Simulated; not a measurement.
# Ho in [Xe] 4f11 6s2: an all-electron calculation

Aim: the levels, the sizes of the orbitals and the parts of the energy of neutral holmium.

The numbers are computed with a radial shooting solver on a logarithmic mesh, Libxc functionals (Dirac Kohn-Sham, BLYP, spin-unpolarised, spherical densities, point nucleus; open shells fill j = l - 1/2 first), except any that are marked as measured or tabulated.

### 1 What is computed

```
element       : holmium (Z = 67)
charge        : 0
electrons     : 67
configuration : [Xe] 4f11 6s2
```

### 2 The run

The run's settings:

```text
Z 67
configuration [Xe] 4f11 6s2
relativity Dirac
functional b88,lyp
spin unpolarised
j_filling energy
nucleus point
c 137.035999084
```

Started as:

```
$ python run_ks.py task.json out
```

All runs below come from this command, one after another.

What does the calculation give?

**Answer**, as computed:

```
                        quantity                   value
                    total energy     -12629.3656 hartree
exchange-correlation share of it                  2.16 %
                            −T/E                  1.1006
          highest occupied level        4f7/2, -2.403 eV
    most extended occupied level  6s1/2, <r> = 4.05 bohr
 radius at density 0.001 e/bohr³               5.11 bohr
    maxima of the radial density                       4
         ionisation energy, NIST         6.022 (exp.) eV
```

6 principal shells are occupied and 4 maxima appear in the radial density; where shells overlap, one shows as a shoulder or not at all. −T/E is 1.101: with relativity the kinetic term as defined here no longer equals −E. Minus the highest eigenvalue, 2.403 eV, is 40 % of the tabulated ionisation energy (6.022 eV); the potential of a semilocal functional falls off too fast, so its top eigenvalue is too shallow. Spin polarisation and multiplet splitting are left out.

**Sources of the measured values.**

NIST reports: ionisation energy of Ho 6.0215 eV.

Timing: the run behind this took 0.19 s on one thread of Intel Xeon Platinum 8375C. The host was shared, so the time is rough.
